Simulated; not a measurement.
# Excited configurations of Al³⁺

How tightly is the outer electron of Al³⁺ held in higher orbitals? Ground state, ion and excited configurations are run in turn.

The numbers are computed with a radial shooting solver on a logarithmic mesh, Libxc functionals (scalar-relativistic Kohn-Sham, r2SCAN, spin-polarised, spherical densities, finite nucleus; open shells are filled with parallel spins first), except any that are marked as measured or tabulated.

**Experimental background.**

From NIST: ionisation energy of Al³⁺ 119.992 eV.

How close the calculation comes is told below.

## (1) What is computed

```
element            : aluminium (Z = 13)
charge             : +3
electrons          : 10
configuration      : [Ne]
nuclear rms radius : 3.061 fm
```

The outer shells:

Al³⁺
```
[He] core
2s [↑↓]
2p [↑↓][↑↓][↑↓]
```

In the logs a row gives level, spin channel, occupation and eigenvalue; Etot, Ekin, Encl (electron-nucleus), Eh (Hartree) and Exc are energies, all in hartree; err is the last residual, it the number of iterations.

## (2) Ground configuration: [Ne]

Settings of this run:

```text
Z 13
configuration [Ne]
relativity scalar-relativistic
functional r2scan,r2scan
spin polarised
nucleus finite rms 3.061 fm
c 137.035999084
```

The log of the run:

```text
1s      1   1.0000         -57.21219408
2s      1   1.0000          -5.36827798
2p      1   3.0000          -3.88587776
1s      2   1.0000         -57.21219408
2s      2   1.0000          -5.36827798
2p      2   3.0000          -3.88587776
Etot -240.8529162768041
Ekin 241.3559062341747
Encl -563.2065409227635
Eh 98.86551235607712
Exc -17.86779394429248
err 3.8968068891804537e-07
it 14
```

2p is the highest filled level (-105.74 eV).

Radial moments (bohr):

| level | occupation | energy (eV) | <r> | outermost maximum (interpolated) | 90 % within | nodes |
| --- | --- | --- | --- | --- | --- | --- |
| 1s | 2 | -1556.8 | 0.1202 | 0.0784 | 0.215 | 0 |
| 2s | 2 | -146.08 | 0.6211 | 0.495 | 0.981 | 1 |
| 2p | 6 | -105.74 | 0.5958 | 0.428 | 1.00 | 0 |

The radial density on a logarithmic grid:

| r (bohr) | 4πr²ρ (e/bohr) |
| --- | --- |
| 0.00385 | 0.2430 |
| 0.00522 | 0.4296 |
| 0.00708 | 0.7499 |
| 0.00951 | 1.269 |
| 0.0129 | 2.129 |
| 0.0175 | 3.464 |
| 0.0237 | 5.403 |
| 0.0321 | 7.965 |
| 0.0431 | 10.81 |
| 0.0585 | 13.40 |
| 0.0793 | 14.57 |
| 0.107 | 13.52 |
| 0.146 | 10.79 |
| 0.197 | 8.661 |
| 0.265 | 9.241 |
| 0.359 | 11.72 |
| 0.487 | 12.49 |
| 0.660 | 9.493 |
| 0.895 | 4.729 |
| 1.20 | 1.455 |
| 1.63 | 0.2252 |
| 2.21 | 0.01478 |

## (3) The ion: [He] 2s2 2p5

Changes since step 2:

```diff
@@ -1,3 +1,3 @@
 Z 13
-configuration [Ne]
+configuration [He] 2s2 2p5
 relativity scalar-relativistic
```

The log of the run:

```text
1s      1   1.0000         -58.86256856
2s      1   1.0000          -6.66642464
2p      1   3.0000          -5.22265771
1s      2   1.0000         -58.79065019
2s      2   1.0000          -6.53148737
2p      2   2.0000          -5.06623514
Etot -236.38344940495276
Ekin 236.9227795366927
Encl -542.387121017191
Eh 85.7863422430769
Exc -16.70545016753132
err 1.0038827292110276e-06
it 16
```

E − E(step 2, ground configuration: [Ne]) = +121.620 eV. 2p down is the highest filled level (-137.86 eV).

## (4) Outer electron in 3p: [He] 2s2 2p5 3p1

Changes since step 3:

```diff
@@ -1,3 +1,3 @@
 Z 13
-configuration [He] 2s2 2p5
+configuration [He] 2s2 2p5 3p1
 relativity scalar-relativistic
```

The log of the run:

```text
1s      1   1.0000         -58.29016534
2s      1   1.0000          -6.12751300
2p      1   3.0000          -4.68560711
3p      1   1.0000          -1.14574914
1s      2   1.0000         -58.21116850
2s      2   1.0000          -5.98834785
2p      2   2.0000          -4.51935113
3p      2   0.0000          -0.96586614
Etot -237.676025527858
Ekin 238.199437925709
Encl -549.8870970202396
Eh 90.97507167883933
Exc -16.963438112166717
err 1.160428745701417e-07
it 16
```

Energy against step 2 (ground configuration: [Ne]): +86.448 eV. Highest occupied level: 3p up at -31.177 eV.

## (5) Outer electron in 3d: [He] 2s2 2p5 3d1

Changes since step 4:

```diff
@@ -1,3 +1,3 @@
 Z 13
-configuration [He] 2s2 2p5 3p1
+configuration [He] 2s2 2p5 3d1
 relativity scalar-relativistic
```

The log of the run:

```text
1s      1   1.0000         -58.39327781
2s      1   1.0000          -6.19473432
2p      1   3.0000          -4.75321243
3d      1   1.0000          -0.77523077
1s      2   1.0000         -58.32223436
2s      2   1.0000          -6.05626319
2p      2   2.0000          -4.59187952
3d      2   0.0000          -0.64148500
Etot -237.29653016092854
Ekin 237.8202464275334
Encl -548.4601251306893
Eh 90.2329198532006
Exc -16.889571310973206
err 1.181653760709954e-06
it 16
```

Energy against step 2 (ground configuration: [Ne]): +96.774 eV. The top filled level is 3d up, -21.095 eV.

## (6) Outer electron in 4p: [He] 2s2 2p5 4p1

Changes since step 5:

```diff
@@ -1,3 +1,3 @@
 Z 13
-configuration [He] 2s2 2p5 3d1
+configuration [He] 2s2 2p5 4p1
 relativity scalar-relativistic
```

The log of the run:

```text
1s      1   1.0000         -58.56158492
2s      1   1.0000          -6.37711022
2p      1   3.0000          -4.93457493
4p      1   1.0000          -0.59270328
1s      2   1.0000         -58.48707706
2s      2   1.0000          -6.24079621
2p      2   2.0000          -4.77418208
4p      2   0.0000          -0.47667047
Etot -237.043470924523
Ekin 237.57481689685162
Encl -546.3228496590199
Eh 88.53731234447736
Exc -16.83275050683213
err 1.2126011396170758e-06
it 21
```

Energy against step 2 (ground configuration: [Ne]): +103.660 eV. Highest occupied level: 4p up at -16.128 eV.

## (7) Outer electron in 5s: [He] 2s2 2p5 5s1

Changes since step 6:

```diff
@@ -1,3 +1,3 @@
 Z 13
-configuration [He] 2s2 2p5 4p1
+configuration [He] 2s2 2p5 5s1
 relativity scalar-relativistic
```

The log of the run:

```text
1s      1   1.0000         -58.66684289
2s      1   1.0000          -6.47596933
2p      1   3.0000          -5.03257525
5s      1   1.0000          -0.40653147
1s      2   1.0000         -58.59396967
2s      2   1.0000          -6.33968006
2p      2   2.0000          -4.87415089
5s      2   0.0000          -0.51933085
Etot -236.83258766986063
Ekin 237.37052256593444
Encl -545.0031294592561
Eh 87.58987983685076
Exc -16.789860613389706
err 2.9501191427667463e-07
it 27
```

E − E(step 2, ground configuration: [Ne]) = +109.399 eV. The top filled level is 5s up, -11.062 eV.

## (8) Outer electron in 5f: [He] 2s2 2p5 5f1

Changes since step 7:

```diff
@@ -1,3 +1,3 @@
 Z 13
-configuration [He] 2s2 2p5 5s1
+configuration [He] 2s2 2p5 5f1
 relativity scalar-relativistic
```

The log of the run:

```text
1s      1   1.0000         -58.70354951
2s      1   1.0000          -6.50693717
2p      1   3.0000          -5.06356280
5f      1   1.0000          -0.28149600
1s      2   1.0000         -58.63164915
2s      2   1.0000          -6.37232797
2p      2   2.0000          -4.90708438
5f      2   0.0000          -0.22152807
Etot -236.70370952731173
Ekin 237.2377566469897
Encl -544.4547186307385
Eh 87.27524139562072
Exc -16.761988939183674
err 1.1597263924803188e-06
it 28
```

E − E(step 2, ground configuration: [Ne]) = +112.906 eV. The top filled level is 5f up, -7.660 eV.

## (9) Outer electron in 6p: [He] 2s2 2p5 6p1

Changes since step 8:

```diff
@@ -1,3 +1,3 @@
 Z 13
-configuration [He] 2s2 2p5 5f1
+configuration [He] 2s2 2p5 6p1
 relativity scalar-relativistic
```

The log of the run:

```text
1s      1   1.0000         -58.73666642
2s      1   1.0000          -6.54343737
2p      1   3.0000          -5.10015369
6p      1   1.0000          -0.24335287
1s      2   1.0000         -58.66407784
2s      2   1.0000          -6.40816038
2p      2   2.0000          -4.94256094
6p      2   0.0000          -0.22462057
Etot -236.6525647246295
Ekin 237.18845988988235
Encl -544.0300703084641
Eh 86.94478362360101
Exc -16.755737929648717
err 6.169006419927655e-07
it 24
```

Energy against step 2 (ground configuration: [Ne]): +114.297 eV. Highest occupied level: 6p up at -6.622 eV.

## (10) Outer electron in 6f: [He] 2s2 2p5 6f1

Changes since step 9:

```diff
@@ -1,3 +1,3 @@
 Z 13
-configuration [He] 2s2 2p5 6p1
+configuration [He] 2s2 2p5 6f1
 relativity scalar-relativistic
```

The log of the run:

```text
1s      1   1.0000         -58.75163137
2s      1   1.0000          -6.55510558
2p      1   3.0000          -5.11165922
6f      1   1.0000          -0.19964720
1s      2   1.0000         -58.67972950
2s      2   1.0000          -6.42043720
2p      2   2.0000          -4.95519083
6f      2   0.0000          -0.15266614
Etot -236.6078393575004
Ekin 237.1434409497217
Encl -543.8295932176479
Eh 86.82291250467568
Exc -16.744599594249888
err 9.35012993220437e-07
it 26
```

Energy against step 2 (ground configuration: [Ne]): +115.514 eV. The top filled level is 6f up, -5.433 eV.

## (11) Outer electron in 7s: [He] 2s2 2p5 7s1

Changes since step 10:

```diff
@@ -1,3 +1,3 @@
 Z 13
-configuration [He] 2s2 2p5 6f1
+configuration [He] 2s2 2p5 7s1
 relativity scalar-relativistic
```

The log of the run:

```text
1s      1   1.0000         -58.76790986
2s      1   1.0000          -6.57344633
2p      1   3.0000          -5.12979919
7s      1   1.0000          -0.18929592
1s      2   1.0000         -58.69569599
2s      2   1.0000          -6.43801049
2p      2   2.0000          -4.97268344
7s      2   0.0000          -0.18400732
Etot -236.59192404049315
Ekin 237.13079768624226
Encl -543.640595389131
Eh 86.66165630812672
Exc -16.74378264573112
err 7.256479898028832e-07
it 39
```

E − E(step 2, ground configuration: [Ne]) = +115.948 eV. Highest occupied level: 7s up at -5.151 eV.

## (12) Outer electron in 7d: [He] 2s2 2p5 7d1

Changes since step 11:

```diff
@@ -1,3 +1,3 @@
 Z 13
-configuration [He] 2s2 2p5 7s1
+configuration [He] 2s2 2p5 7d1
 relativity scalar-relativistic
```

The log of the run:

```text
1s      1   1.0000         -58.77712833
2s      1   1.0000          -6.58078557
2p      1   3.0000          -5.13736295
7d      1   1.0000          -0.15494943
1s      2   1.0000         -58.70532120
2s      2   1.0000          -6.44542106
2p      2   2.0000          -4.98024187
7d      2   0.0000          -0.11905885
Etot -236.55531341877833
Ekin 237.09170052962122
Encl -543.4946363591329
Eh 86.58578606972569
Exc -16.738163658992356
err 7.240927132203043e-07
it 29
```

Energy against step 2 (ground configuration: [Ne]): +116.944 eV. Highest occupied level: 7d up at -4.216 eV.

## (13) Outer electron in 7f: [He] 2s2 2p5 7f1

Changes since step 12:

```diff
@@ -1,3 +1,3 @@
 Z 13
-configuration [He] 2s2 2p5 7d1
+configuration [He] 2s2 2p5 7f1
 relativity scalar-relativistic
```

The log of the run:

```text
1s      1   1.0000         -58.78082604
2s      1   1.0000          -6.58439898
2p      1   3.0000          -5.14087455
7f      1   1.0000          -0.14861498
1s      2   1.0000         -58.70891544
2s      2   1.0000          -6.44967357
2p      2   2.0000          -4.98442581
7f      2   0.0000          -0.11259729
Etot -236.5492467228206
Ekin 237.0860389482304
Encl -543.450067156437
Eh 86.54914043834903
Exc -16.734358952963085
err 3.8096193504731454e-07
it 30
```

Energy against step 2 (ground configuration: [Ne]): +117.109 eV. 7f up is the highest filled level (-4.044 eV).

## (14) What came out

| outer orbital | excitation (eV) | binding (eV) | n* | quantum defect | <r> (bohr) |
| --- | --- | --- | --- | --- | --- |
| 3p | 86.448 | 35.173 | 2.488 | 0.512 | 2.113 |
| 3d | 96.774 | 24.846 | 2.960 | 0.040 | 2.448 |
| 4p | 103.66 | 17.960 | 3.481 | 0.519 | 4.343 |
| 5s | 109.40 | 12.222 | 4.220 | 0.780 | 6.737 |
| 5f | 112.91 | 8.715 | 4.998 | 0.002 | 7.894 |
| 6p | 114.30 | 7.323 | 5.452 | 0.548 | 11.04 |
| 6f | 115.51 | 6.106 | 5.971 | 0.029 | 11.99 |
| 7s | 115.95 | 5.673 | 6.195 | 0.805 | 14.52 |
| 7d | 116.94 | 4.677 | 6.823 | 0.177 | 16.91 |
| 7f | 117.11 | 4.512 | 6.946 | 0.054 | 16.82 |

What this shows: Binding is E(ion) − E, and n* = 4/√(2·binding) in atomic units. The Δ-SCF energy to the ion that was run is 121.62 eV (NIST's first ionisation energy, to the ion's ground state: 119.99 eV, measured). Mean quantum defects: p 0.53, d 0.11, s 0.79, f 0.03. They fall with l, since high-l orbitals stay out of the core. Self-interaction in the functional shifts them, so they are the method's values and not measured ones. Open shells are spherical and high-spin; term and fine-structure splittings are not resolved.

Time and hardware: 12 timed runs behind this took 0.08 to 0.24 s of wall time each (median 0.15 s), on one thread (processor not recorded).
